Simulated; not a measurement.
# PdRh: scans of the energy surface

The task, for PdRh: relax the cell and disturb the structure and relax it again.

Program: an electronic-structure code. Level of theory: DFT PBE, scalar-relativistic, plane waves, PAW. These are calculated values, not measurements.

4 further runs of the same task are left out: 2 that didn't finish, 2 set aside as unsound or not needed.

### Step 1. Starting point

Symmetry: R-3m, No. 166, trigonal system. Conventional cell: a = 2.758 Å, b = 2.758 Å, c = 13.486 Å, α = 90.00°, β = 90.00°, γ = 120.00°. Pd (site symmetry -3m) has 6 Rh at 2.75 Å and 6 Pd at 2.76 Å as nearest neighbours. Around Rh (site symmetry -3m) lie 6 Pd at 2.75 Å and 6 Rh at 2.76 Å.

Structure file:

```xyz
2
Lattice="1.3792 0.7963 4.4952 -1.3792 0.7963 4.4952 0.0000 -1.5926 4.4952" Properties=species:S:1:pos:R:3 pbc="T T T"
Pd    0.0000    0.0000    0.0000
Rh    0.0000    0.0000    6.7429
```

Source of the structure: the Materials Project (structure only).

### Step 2. Quick check of gap, pressure and forces

File input.yaml:

```yaml
crystal:
  lattice:
    - [1.3792149729, 0.7962901359, 4.4952460509]
    - [-1.3792149729, 0.7962901359, 4.4952460509]
    - [0.0, -1.5925802718, 4.4952460509]
  atoms:
    - { symbol: Pd, position: [0.0, 0.0, 0.0] }
    - { symbol: Rh, position: [0.5, 0.5, 0.5] }
basis:
  ecutwfc: 420
kpoints:
  mp_grid: { grid: [6, 6, 6] }
hamiltonian:
  xc: pbe
scf:
  occupations: { method: gaussian, width: 0.1 }
output:
  forces: true
  stress: true
  eigenvalues: true
```

Command:

```console
dft run input.yaml --threads 1 --pin off --max-ram 2560MiB --backend cpu --events-out ev --progress --plain --runs-dir out
```

The log of the run, shortened:

```text
Warning: RAYON_NUM_THREADS=1 ignored (pool sized by the plan → 1); use --threads N
[...]
Pseudopotentials: kind: paw
Pseudopotential: Pd, paw, valence charge 18, recommended cutoff 420 eV (normal), Pd.paw
Pseudopotential: Rh, paw, valence charge 17, recommended cutoff 420 eV (normal), Rh.paw
Functional definition: PBE
[...]
Crystal: 2 atoms, lattice volume = 29.622 Å³
Basis set: ecut = 420 eV, 555 PW (Γ), FFT grids on a1−a3, a2−a3, a3, exchange–correlation on 40×40×64 points (8 copies of the dense FFT grid, shifted against one another)
Bands: 22, of which v1, the nominal top of the filled ones, is band 18 counted from 1 (17 counted from 0)
Symmetry: 12 space group operations
[...]
SCF iter   7: F=-13375.526635 eV  HF=-13375.526635 eV  |F-HF|=2.23e-8  |Δ(HF+E_count)|=   4.92e-8  Δρ=1.86e-5  dr2=4.14e-8  ethr=2.86e-10  ⟨swp⟩=4.9  Hψ=2459  notcnv=0
[...]
SCF converged after 7 iterations
Free energy (F): -13375.526635 eV
[...]
E sigma→0 (E₀):  -13375.515068 eV
Entropy (-TS):   -0.023134 eV (-11.567 meV/atom)
Fermi energy:    19.995053 eV
[...]
--- Forces (eV/Å), atoms counted from 1 ---
  atom   1  Pd     0.00000000     0.00000000     0.00000000
  atom   2  Rh     0.00000000     0.00000000    -0.00000000
[...]
--- Stress (GPa, compression-positive) ---
       -1.830892       0.000000      -0.000000
        0.000000      -1.830892      -0.000000
       -0.000000      -0.000000      -2.793844
  P = ⅓ Tr σ = -2.1519 GPa (-21.519 kbar)
--- Band table (eV; the first three rows and the last of 32) ---
[... band rows left out ...]
[...]
```

It took 2.9 s on 1 thread of Intel Xeon at 2.50GHz (Skylake/Cascade Lake), shared host; peak memory 0.32 GiB.

The probe gives pressure -2.2 GPa, largest force 0.00 eV/Å, gap on this mesh none (metal). The gap decides the next run's mesh: 18×18×18 points.

### Step 3. The relaxation

Edit input.yaml of step 2 so:

```diff
@@ -11,3 +11,3 @@
 kpoints:
-  mp_grid: { grid: [6, 6, 6] }
+  mp_grid: { grid: [18, 18, 18] }
 hamiltonian:
@@ -20 +20,6 @@
   eigenvalues: true
+relax:
+  adjacent_minimum: "off"
+  f_tol: 0.005
+  max_steps: 80
+  cell: { stress_tol: 0.05 }
```

Command:

```console
dft run input.yaml --threads 1 --pin off --max-ram 2560MiB --backend cpu --events-out ev --progress --plain --runs-dir out
```

The log of the run:

```text
Warning: RAYON_NUM_THREADS=1 ignored (pool sized by the plan → 1); use --threads N
basis.fft_grid_basis auto: the FFT boxes are laid along the combinations [[1, 0, -1], [0, 1, -1], [0, 0, 1]] of the cell's own vectors, 2.758, 2.758 and 4.769 Å long. The dense box has 20×20×32 points. Along the cell's own vectors, as sized, it would have 32×32×32, 2.56 times as many. Of the 12 symmetry operations that the crystal satisfies within crystal.symmetry.tolerance (time reversal apart; of a slab, those that keep its plane) the dense box along the cell's own vectors carries 12, and the one as laid loses 8 of those. basis.fft_grid_basis: typed keeps the cell's own vectors: state it where this run's energies or levels are differenced outside the engine with another run's, or held beside a run that keeps those vectors.
Engine: dft, x86_64-unknown-linux-gnu
[... 4 set-up lines as earlier in the session ...]
  parameter kappa = 0.804
  parameter beta = 0.06672455060314922
  exchange = pbe_x(kappa = kappa, mu = beta*pi^2/3)
  correlation = pbe_c(beta = beta)
Crystal: 2 atoms, lattice volume = 29.622 Å³
Basis set: ecut = 420 eV, 555 PW (Γ), FFT grids on a1−a3, a2−a3, a3, exchange–correlation on 40×40×64 points (8 copies of the dense FFT grid, shifted against one another)
Bands: 22, of which v1, the nominal top of the filled ones, is band 18 counted from 1 (17 counted from 0)
[... 1 set-up line as earlier in the session ...]
Space group: R-3m (ITA 166), of the structure as read, at distance tolerance 3.1e-5 Å
k-points: 580 of 5832
Non-local potential: Pd, projectors of the file, l = 0: 2, l = 1: 2, l = 2: 2, l = 3: 1
Non-local potential: Rh, projectors of the file, l = 0: 3, l = 1: 2, l = 2: 2, l = 3: 1
PAW form: soft (Blöchl's): semilocal exchange-correlation on the pseudo side does not see the compensation charge
PAW one-centre angular grid: Pd, 590 points (default); XC on 64 Gauss nodes
PAW one-centre angular grid: Rh, 590 points (default); XC on 64 Gauss nodes
Initial density: superposition of atomic densities (neutral atoms: chi_scale 0, normalization atom), corrected by the library's trained network
Initial wavefunctions: pseudopotential atomic-orbital guess
Functional: x = pbe(κ = 0.804, μ = 0.2195149727645171), c = pbe(β = 0.06672455060314922)
SCF iter   1: F=—  HF=-13375.579819 eV  |F-HF|=—  |Δ(HF+E_count)|=         —  Δρ=1.02e-2  dr2=3.97e-2  ethr=1.77e-3  ⟨swp⟩=5.1  Hψ=58733  notcnv=0
preconditioner: auto → Kerker (q_TF=auto, 2.805 Å⁻¹)  [metal: Δε(μ)=0.001 eV  Ē_g=8.986 eV  σ=0.100 eV  W_gap=0.01  n_scr=16 (ndim 8)  ℏωp=29.7 eV  f_vac=0.000  D(μ)=3.85/eV (n_scr^D=60)]
SCF iter   2: F=—  HF=-13375.577508 eV  |F-HF|=—  |Δ(HF+E_count)|=   2.31e-3  Δρ=4.42e-3  dr2=9.49e-3  ethr=1.13e-4  ⟨swp⟩=1.0  Hψ=17400  notcnv=0
SCF iter   3: F=—  HF=-13375.576998 eV  |F-HF|=—  |Δ(HF+E_count)|=   5.10e-4  Δρ=8.72e-4  dr2=4.79e-4  ethr=2.71e-5  ⟨swp⟩=1.0  Hψ=12698  notcnv=0
SCF iter   4: F=—  HF=-13375.576945 eV  |F-HF|=—  |Δ(HF+E_count)|=   5.30e-5  Δρ=2.09e-4  dr2=1.16e-5  ethr=1.37e-6  ⟨swp⟩=1.0  Hψ=12698  notcnv=0
SCF iter   5: F=—  HF=-13375.576960 eV  |F-HF|=—  |Δ(HF+E_count)|=   1.48e-5  Δρ=6.37e-5  dr2=3.38e-6  ethr=3.33e-8  ⟨swp⟩=2.1  Hψ=22260  notcnv=0
SCF iter   6: F=-13375.576960 eV  HF=-13375.576960 eV  |F-HF|=1.71e-8  |Δ(HF+E_count)|=   4.19e-7  Δρ=2.50e-5  dr2=6.48e-8  ethr=2.86e-10  ⟨swp⟩=3.6  Hψ=49283  notcnv=0
SCF 1 converged in 6 iterations: F = -13375.576960 eV  dr2 = 6.48e-8
relax step   1: F+E_penalty+E_count = -13375.57695983 eV  Δ(F+E_penalty+E_count) = +0.000e0 eV  max|allowed force component| = 2.482e-28 eV/Å  Δτ_max = 0.0000 Å  P = -2.250 GPa  Ω = 29.622 Å³  (6 SCF iters, dr2 threshold 1.00e-7 eV, accepted)
Crystal: 2 atoms, lattice volume = 28.996 Å³
Initial density: handed on by an earlier stage of this run
Initial wavefunctions: those handed on with the density
iter 1 solved again at ethr=4.66e-5 eV; its pass at ethr=3.10e-3 eV (dr2=1.63e-2 eV) is discarded
SCF iter   1: F=—  HF=-13375.578982 eV  |F-HF|=—  |Δ(HF+E_count)|=         —  Δρ=5.10e-3  dr2=1.61e-2  ethr=4.66e-5  ⟨swp⟩=1.0  Hψ=61984  notcnv=0
preconditioner: auto → Kerker (q_TF=auto, 2.815 Å⁻¹)  [metal: Δε(μ)=0.001 eV  Ē_g=9.170 eV  σ=0.100 eV  W_gap=0.01  n_scr=14 (ndim 8)  ℏωp=30.1 eV  f_vac=0.000  D(μ)=3.66/eV (n_scr^D=48)]
SCF iter   2: F=—  HF=-13375.578012 eV  |F-HF|=—  |Δ(HF+E_count)|=   9.70e-4  Δρ=2.44e-3  dr2=4.46e-3  ethr=4.60e-5  ⟨swp⟩=1.0  Hψ=12760  notcnv=0
SCF iter   3: F=—  HF=-13375.577614 eV  |F-HF|=—  |Δ(HF+E_count)|=   3.98e-4  Δρ=5.18e-4  dr2=2.38e-4  ethr=1.28e-5  ⟨swp⟩=1.0  Hψ=12760  notcnv=0
SCF iter   4: F=—  HF=-13375.577583 eV  |F-HF|=—  |Δ(HF+E_count)|=   3.12e-5  Δρ=1.09e-4  dr2=4.29e-6  ethr=6.81e-7  ⟨swp⟩=1.0  Hψ=12760  notcnv=0
SCF iter   5: F=—  HF=-13375.577599 eV  |F-HF|=—  |Δ(HF+E_count)|=   1.64e-5  Δρ=2.80e-5  dr2=2.19e-7  ethr=1.23e-8  ⟨swp⟩=2.1  Hψ=17874  notcnv=0
SCF iter   6: F=-13375.577599 eV  HF=-13375.577599 eV  |F-HF|=1.47e-9  |Δ(HF+E_count)|=  2.91e-10  Δρ=6.24e-6  dr2=9.07e-9  ethr=5.71e-10  ⟨swp⟩=4.7  Hψ=44770  notcnv=0
SCF 2 converged in 6 iterations: F = -13375.577599 eV  dr2 = 9.07e-9
relax step   2: F+E_penalty+E_count = -13375.57759897 eV  Δ(F+E_penalty+E_count) = -6.391e-4 eV  max|allowed force component| = 3.366e-29 eV/Å  Δτ_max = 0.0000 Å  P = +2.220 GPa  Ω = 28.996 Å³  energy of the carried Pulay correction = +3.193e-4 eV  (6 SCF iters, dr2 threshold 2.00e-7 eV, accepted)
Crystal: 2 atoms, lattice volume = 29.303 Å³
iter 1 solved again at ethr=1.02e-5 eV; its pass at ethr=3.10e-3 eV (dr2=3.56e-3 eV) is discarded
SCF iter   1: F=—  HF=-13375.579801 eV  |F-HF|=—  |Δ(HF+E_count)|=         —  Δρ=2.44e-3  dr2=3.76e-3  ethr=1.02e-5  ⟨swp⟩=1.0  Hψ=52933  notcnv=0
preconditioner: auto → Kerker (q_TF=auto, 2.810 Å⁻¹)  [metal: Δε(μ)=0.003 eV  Ē_g=9.074 eV  σ=0.100 eV  W_gap=0.02  n_scr=16 (ndim 8)  ℏωp=29.9 eV  f_vac=0.000  D(μ)=3.62/eV (n_scr^D=48)]
SCF iter   2: F=—  HF=-13375.579580 eV  |F-HF|=—  |Δ(HF+E_count)|=   2.20e-4  Δρ=1.17e-3  dr2=1.05e-3  ethr=1.02e-5  ⟨swp⟩=1.0  Hψ=12760  notcnv=0
SCF iter   3: F=—  HF=-13375.579486 eV  |F-HF|=—  |Δ(HF+E_count)|=   9.43e-5  Δρ=2.40e-4  dr2=5.00e-5  ethr=2.99e-6  ⟨swp⟩=1.0  Hψ=12760  notcnv=0
SCF iter   4: F=—  HF=-13375.579495 eV  |F-HF|=—  |Δ(HF+E_count)|=   8.78e-6  Δρ=4.84e-5  dr2=9.57e-7  ethr=1.43e-7  ⟨swp⟩=1.0  Hψ=12763  notcnv=0
iter 5 did not close the SCF: its close was put off for the readings that it lacked (scf_convergence_deferred on its scf_iter line)
SCF iter   5: F=-13375.579495 eV  HF=-13375.579495 eV  |F-HF|=9.76e-9  |Δ(HF+E_count)|=   1.06e-7  Δρ=1.20e-5  dr2=3.31e-8  ethr=2.73e-9  ⟨swp⟩=2.3  Hψ=18109  notcnv=0
SCF iter   6: F=-13375.579495 eV  HF=-13375.579495 eV  |F-HF|=1.34e-9  |Δ(HF+E_count)|=   2.50e-9  Δρ=3.62e-6  dr2=2.59e-9  ethr=9.44e-11  ⟨swp⟩=2.0  Hψ=38659  notcnv=0
SCF 3 converged in 6 iterations: F = -13375.579495 eV  dr2 = 2.59e-9
relax step   3: F+E_penalty+E_count = -13375.57949474 eV  Δ(F+E_penalty+E_count) = -1.896e-3 eV  max|allowed force component| = 1.346e-28 eV/Å  Δτ_max = 0.0000 Å  P = -0.047 GPa  Ω = 29.303 Å³  energy of the carried Pulay correction = +1.620e-4 eV  (6 SCF iters, dr2 threshold 2.00e-7 eV, accepted)
Crystal: 2 atoms, lattice volume = 29.296 Å³
iter 1 solved again at ethr=1.34e-8 eV; its pass at ethr=3.10e-3 eV (dr2=4.70e-6 eV) is discarded
SCF iter   1: F=—  HF=-13375.579486 eV  |F-HF|=—  |Δ(HF+E_count)|=         —  Δρ=9.32e-5  dr2=4.50e-6  ethr=1.34e-8  ⟨swp⟩=2.2  Hψ=60403  notcnv=0
preconditioner: auto → Kerker (q_TF=auto, 2.810 Å⁻¹)  [metal: Δε(μ)=0.000 eV  Ē_g=9.074 eV  σ=0.100 eV  W_gap=0.00  n_scr=16 (ndim 8)  ℏωp=29.9 eV  f_vac=0.000  D(μ)=3.66/eV (n_scr^D=48)]
SCF iter   2: F=—  HF=-13375.579501 eV  |F-HF|=—  |Δ(HF+E_count)|=   1.49e-5  Δρ=4.08e-5  dr2=1.10e-6  ethr=1.28e-8  ⟨swp⟩=1.0  Hψ=12760  notcnv=0
SCF iter   3: F=—  HF=-13375.579501 eV  |F-HF|=—  |Δ(HF+E_count)|=   9.47e-8  Δρ=1.01e-5  dr2=8.14e-8  ethr=3.15e-9  ⟨swp⟩=1.0  Hψ=12760  notcnv=0
iter 4 did not close the SCF: its close was put off for the readings that it lacked (scf_convergence_deferred on its scf_iter line)
SCF iter   4: F=-13375.579501 eV  HF=-13375.579501 eV  |F-HF|=1.50e-9  |Δ(HF+E_count)|=   8.83e-9  Δρ=3.10e-6  dr2=2.30e-9  ethr=2.33e-10  ⟨swp⟩=1.0  Hψ=12760  notcnv=0
iter 5 did not close the SCF: its close was put off for the readings that it lacked (scf_convergence_deferred on its scf_iter line)
SCF iter   5: F=-13375.579501 eV  HF=-13375.579501 eV  |F-HF|=2.47e-10  |Δ(HF+E_count)|=  7.09e-10  Δρ=8.52e-7  dr2=3.76e-10  ethr=6.59e-12  ⟨swp⟩=2.0  Hψ=20771  notcnv=0
SCF iter   6: F=-13375.579501 eV  HF=-13375.579501 eV  |F-HF|=1.46e-11  |Δ(HF+E_count)|=  7.46e-11  Δρ=3.42e-7  dr2=2.44e-11  ethr=1.07e-12  ⟨swp⟩=1.1  Hψ=33349  notcnv=0
SCF 4 converged in 6 iterations: F = -13375.579501 eV  dr2 = 2.44e-11
relax step   4: F+E_penalty+E_count = -13375.57950078 eV  Δ(F+E_penalty+E_count) = -6.042e-6 eV  max|allowed force component| = 2.672e-28 eV/Å  Δτ_max = 0.0000 Å  P = -0.000 GPa  Ω = 29.296 Å³  energy of the carried Pulay correction = +1.654e-4 eV  (6 SCF iters, dr2 threshold 2.72e-8 eV, accepted)
Initial wavefunctions: pseudopotential atomic-orbital guess (no wavefunctions were taken with the density)
iter 1 solved again at ethr=1.05e-8 eV; its pass at ethr=3.10e-3 eV (dr2=3.67e-6 eV) is discarded
SCF iter   1: F=—  HF=-13375.579316 eV  |F-HF|=—  |Δ(HF+E_count)|=         —  Δρ=3.01e-5  dr2=4.65e-8  ethr=1.05e-8  ⟨swp⟩=2.8  Hψ=89750  notcnv=0
preconditioner: auto → Kerker (q_TF=auto, 2.810 Å⁻¹)  [metal: Δε(μ)=0.001 eV  Ē_g=9.077 eV  σ=0.100 eV  W_gap=0.00  n_scr=16 (ndim 8)  ℏωp=29.9 eV  f_vac=0.000  D(μ)=3.65/eV (n_scr^D=48)]
SCF iter   2: F=—  HF=-13375.579331 eV  |F-HF|=—  |Δ(HF+E_count)|=   1.52e-5  Δρ=1.52e-5  dr2=1.11e-8  ethr=1.33e-10  ⟨swp⟩=2.0  Hψ=21715  notcnv=0
SCF iter   3: F=—  HF=-13375.579331 eV  |F-HF|=—  |Δ(HF+E_count)|=   5.03e-9  Δρ=2.26e-6  dr2=2.98e-10  ethr=3.19e-11  ⟨swp⟩=3.0  Hψ=23596  notcnv=0
iter 4 did not close the SCF: its close was put off for the readings that it lacked (scf_convergence_deferred on its scf_iter line)
SCF iter   4: F=-13375.579331 eV  HF=-13375.579331 eV  |F-HF|=7.28e-12  |Δ(HF+E_count)|=  2.36e-10  Δρ=2.22e-7  dr2=2.86e-12  ethr=1.00e-12  ⟨swp⟩=2.5  Hψ=20738  notcnv=0
iter 5 did not close the SCF: its close was put off for the readings that it lacked (scf_convergence_deferred on its scf_iter line)
SCF iter   5: F=-13375.579331 eV  HF=-13375.579331 eV  |F-HF|=0.00e0  |Δ(HF+E_count)|=  1.09e-11  Δρ=6.38e-8  dr2=5.66e-13  ethr=1.00e-12  ⟨swp⟩=1.0  Hψ=12760  notcnv=0
iter 6 did not close the SCF: its close was put off for the readings that it lacked (scf_convergence_deferred on its scf_iter line)
SCF iter   6: F=-13375.579331 eV  HF=-13375.579331 eV  |F-HF|=0.00e0  |Δ(HF+E_count)|=  3.64e-12  Δρ=1.22e-8  dr2=2.75e-14  ethr=1.00e-12  ⟨swp⟩=1.0  Hψ=12760  notcnv=0
iter 7 did not close the SCF: its close was put off for the readings that it lacked (scf_convergence_deferred on its scf_iter line)
SCF iter   7: F=-13375.579331 eV  HF=-13375.579331 eV  |F-HF|=0.00e0  |Δ(HF+E_count)|=    0.00e0  Δρ=3.29e-9  dr2=3.15e-15  ethr=1.00e-12  ⟨swp⟩=1.0  Hψ=12760  notcnv=0
SCF iter   8: F=-13375.579331 eV  HF=-13375.579331 eV  |F-HF|=0.00e0  |Δ(HF+E_count)|=  3.64e-12  Δρ=6.23e-10  dr2=2.36e-16  ethr=1.00e-12  ⟨swp⟩=2.0  Hψ=32910  notcnv=0
SCF 5 converged in 8 iterations: F = -13375.579331 eV  dr2 = 2.36e-16
relax step   5: F+E_penalty+E_count = -13375.57933077 eV  Δ(F+E_penalty+E_count) = +1.700e-4 eV  max|allowed force component| = 1.683e-29 eV/Å  Δτ_max = 0.0000 Å  P = +0.005 GPa  Ω = 29.296 Å³  stress off target by 1.38e-2 GPa  SCF on the basis re-selected at this cell (its energy is not comparable with the rows above)  (8 SCF iters)
basis re-selected at this cell: Δ(F+E_penalty+E_count) = +1.700e-4 eV, ΔP = +0.006 GPa vs the last step (what re-selecting the basis moved, of the pressure what is left beyond the Pulay correction that the steps carried, after the strain that the cell walked since its last selection, with what the two solves' SCF thresholds leave and, on support functions, any second-order correction that the steps lacked; it is no measure of the basis error at this ecutwfc). This SCF's stress stands 1.38e-2 GPa from its target on what of the cell is left free (relax.cell.stress_tol is 5.00e-2 GPa) and its largest allowed force component is 1.68e-29 eV/Å (relax.f_tol is 5.00e-3 eV/Å): within both
SCF converged after 8 iterations
Free energy (F): -13375.579331 eV
Harris-Foulkes:  -13375.579331 eV  (|F-HF|=0.00e0)
Internal energy: -13375.561056 eV  (E = F + TS)
E sigma→0 (E₀):  -13375.570193 eV
Entropy (-TS):   -0.018275 eV (-9.137 meV/atom)
Fermi energy:    20.353168 eV
--- Per-component energies (eV) ---
  E_band       = -244.883284
  E_kinetic    = 1085.560586
  E_local      = -3384.875576  (includes V_loc(G=0)·N_el)
  E_nonlocal   = 571.995027
  E_hartree    = 1286.222257
  E_xc         = -390.167058
  E_vxc        = -489.644064  (∫ρ·V_xc dr)
  E_paw        = -7337.025770  (= ΣΔE_a)
  E_vpaw       = -600.364900  (= ΣTr[D̂ρ^β])
  E_aug_tail   = 0.001129  (compensation charges beyond the density's cutoff)
  E_ewald      = -5207.271650
  E_smearing   = -0.018275  (= −TS)
  E_closure    = 0.000000  (closes the sum)
  Σ components = -13375.579331   (vs F -13375.579331, Δ=0.00e0)
--- Forces (eV/Å), atoms counted from 1 ---
  atom   1  Pd    -0.00000000     0.00000000    -0.00000000
  atom   2  Rh     0.00000000     0.00000000     0.00000000
  max |Σ_I F_I| component: 3.37e-29 eV/Å
--- Stress (GPa, compression-positive) ---
        0.013839       0.000000       0.000000
        0.000000       0.013839      -0.000000
        0.000000       0.000000      -0.011698
  P = ⅓ Tr σ = 0.0053 GPa (0.053 kbar)
--- Band table (eV; the first three rows and the last of 580) ---
  k-point 0: bands = ["-64.0942", "-58.0680", "-29.9158", "-29.6032", "-29.6032", "-25.9007", "-25.7232", "-25.7232", "12.9580", "14.8197", "17.2743", "17.2743", "17.4987", "17.5502", "17.5502", "19.1981", "19.1981", "20.6516", "20.6516", "21.2410", "28.0649", "36.1089"]
  k-point 1: bands = ["-64.0931", "-58.0664", "-29.9142", "-29.6129", "-29.6056", "-25.8995", "-25.7369", "-25.7265", "13.0636", "14.8993", "17.2227", "17.3331", "17.4822", "17.5432", "17.5991", "19.1332", "19.2170", "19.9927", "20.6205", "22.0036", "28.0726", "36.2234"]
  k-point 2: bands = ["-64.0899", "-58.0615", "-29.9094", "-29.6406", "-29.6124", "-25.8959", "-25.7761", "-25.7360", "13.3715", "15.1259", "17.0776", "17.3050", "17.4990", "17.6640", "17.7409", "18.9112", "19.2818", "19.2825", "20.5314", "23.0537", "28.1182", "36.4191"]
  k-point 579: bands = ["-64.0941", "-58.0684", "-29.9025", "-29.6030", "-29.6030", "-25.9202", "-25.7237", "-25.7237", "14.6377", "14.7380", "17.1765", "17.5356", "17.5356", "17.6282", "18.0733", "18.0733", "18.9119", "18.9119", "19.8251", "19.8251", "34.6900", "35.2302"]
--- Relaxed structure (4 steps of the walk, 4 accepted, 1 SCFs on fresh bases) ---
  F+E_penalty+E_count = -13375.57933077 eV   max|allowed force component| = 1.683e-29 eV/Å   (the final SCF, on the basis selected at the relaxed cell)
  cell:  # Å, volume = 29.2959 Å³
    - [1.3750664355515279, 0.7938949767192935, 4.472696902934606]
    - [-1.3750664355515279, 0.7938949767192935, 4.472696902934606]
    - [1.2012845226522337e-33, -1.5877899534385878, 4.472696902934606]
  atoms:
    - { symbol: Pd, position: [7.124794295036015e-34, -7.886460156686218e-34, -3.808329308251012e-35] }
    - { symbol: Rh, position: [0.4999999999999999, 0.4999999999999999, 0.4999999999999999] }
```

It took 3 min on 1 thread of Intel Xeon at 2.50GHz (Skylake/Cascade Lake), shared host; peak memory 0.62 GiB.

Relaxation path:

```csv
step,E - E(step 1) (eV/cell),largest force component (eV/Å),pressure (GPa),volume (Å³)
1,0.0000,0.0000,-2.25,29.62
2,-0.0006,0.0000,2.22,29.00
3,-0.0025,0.0000,-0.05,29.30
4,-0.0025,0.0000,0.00,29.30
5,-0.0024,0.0000,0.01,29.30
```

Step 1 is the start. Step 5 repeats the geometry before it on a plane-wave basis chosen anew for that cell, so its energy need not be comparable with the rows above.

Lengths and angles in the start's conventional setting:

|  | before | after | change |
| --- | --- | --- | --- |
| a (Å) | 2.758 | 2.750 | -0.3 % |
| b (Å) | 2.758 | 2.750 | -0.3 % |
| c (Å) | 13.486 | 13.418 | -0.5 % |
| volume (Å³/atom) | 14.81 | 14.65 | -1.1 % |
| shortest distance (Å) | 2.755 | 2.743 | -0.4 % |
| space group (0.01 Å) | R-3m | R-3m | same |

The run keeps the 12 symmetry operations of the start, so it could not have lowered the symmetry.

[end of part 1 of 3]
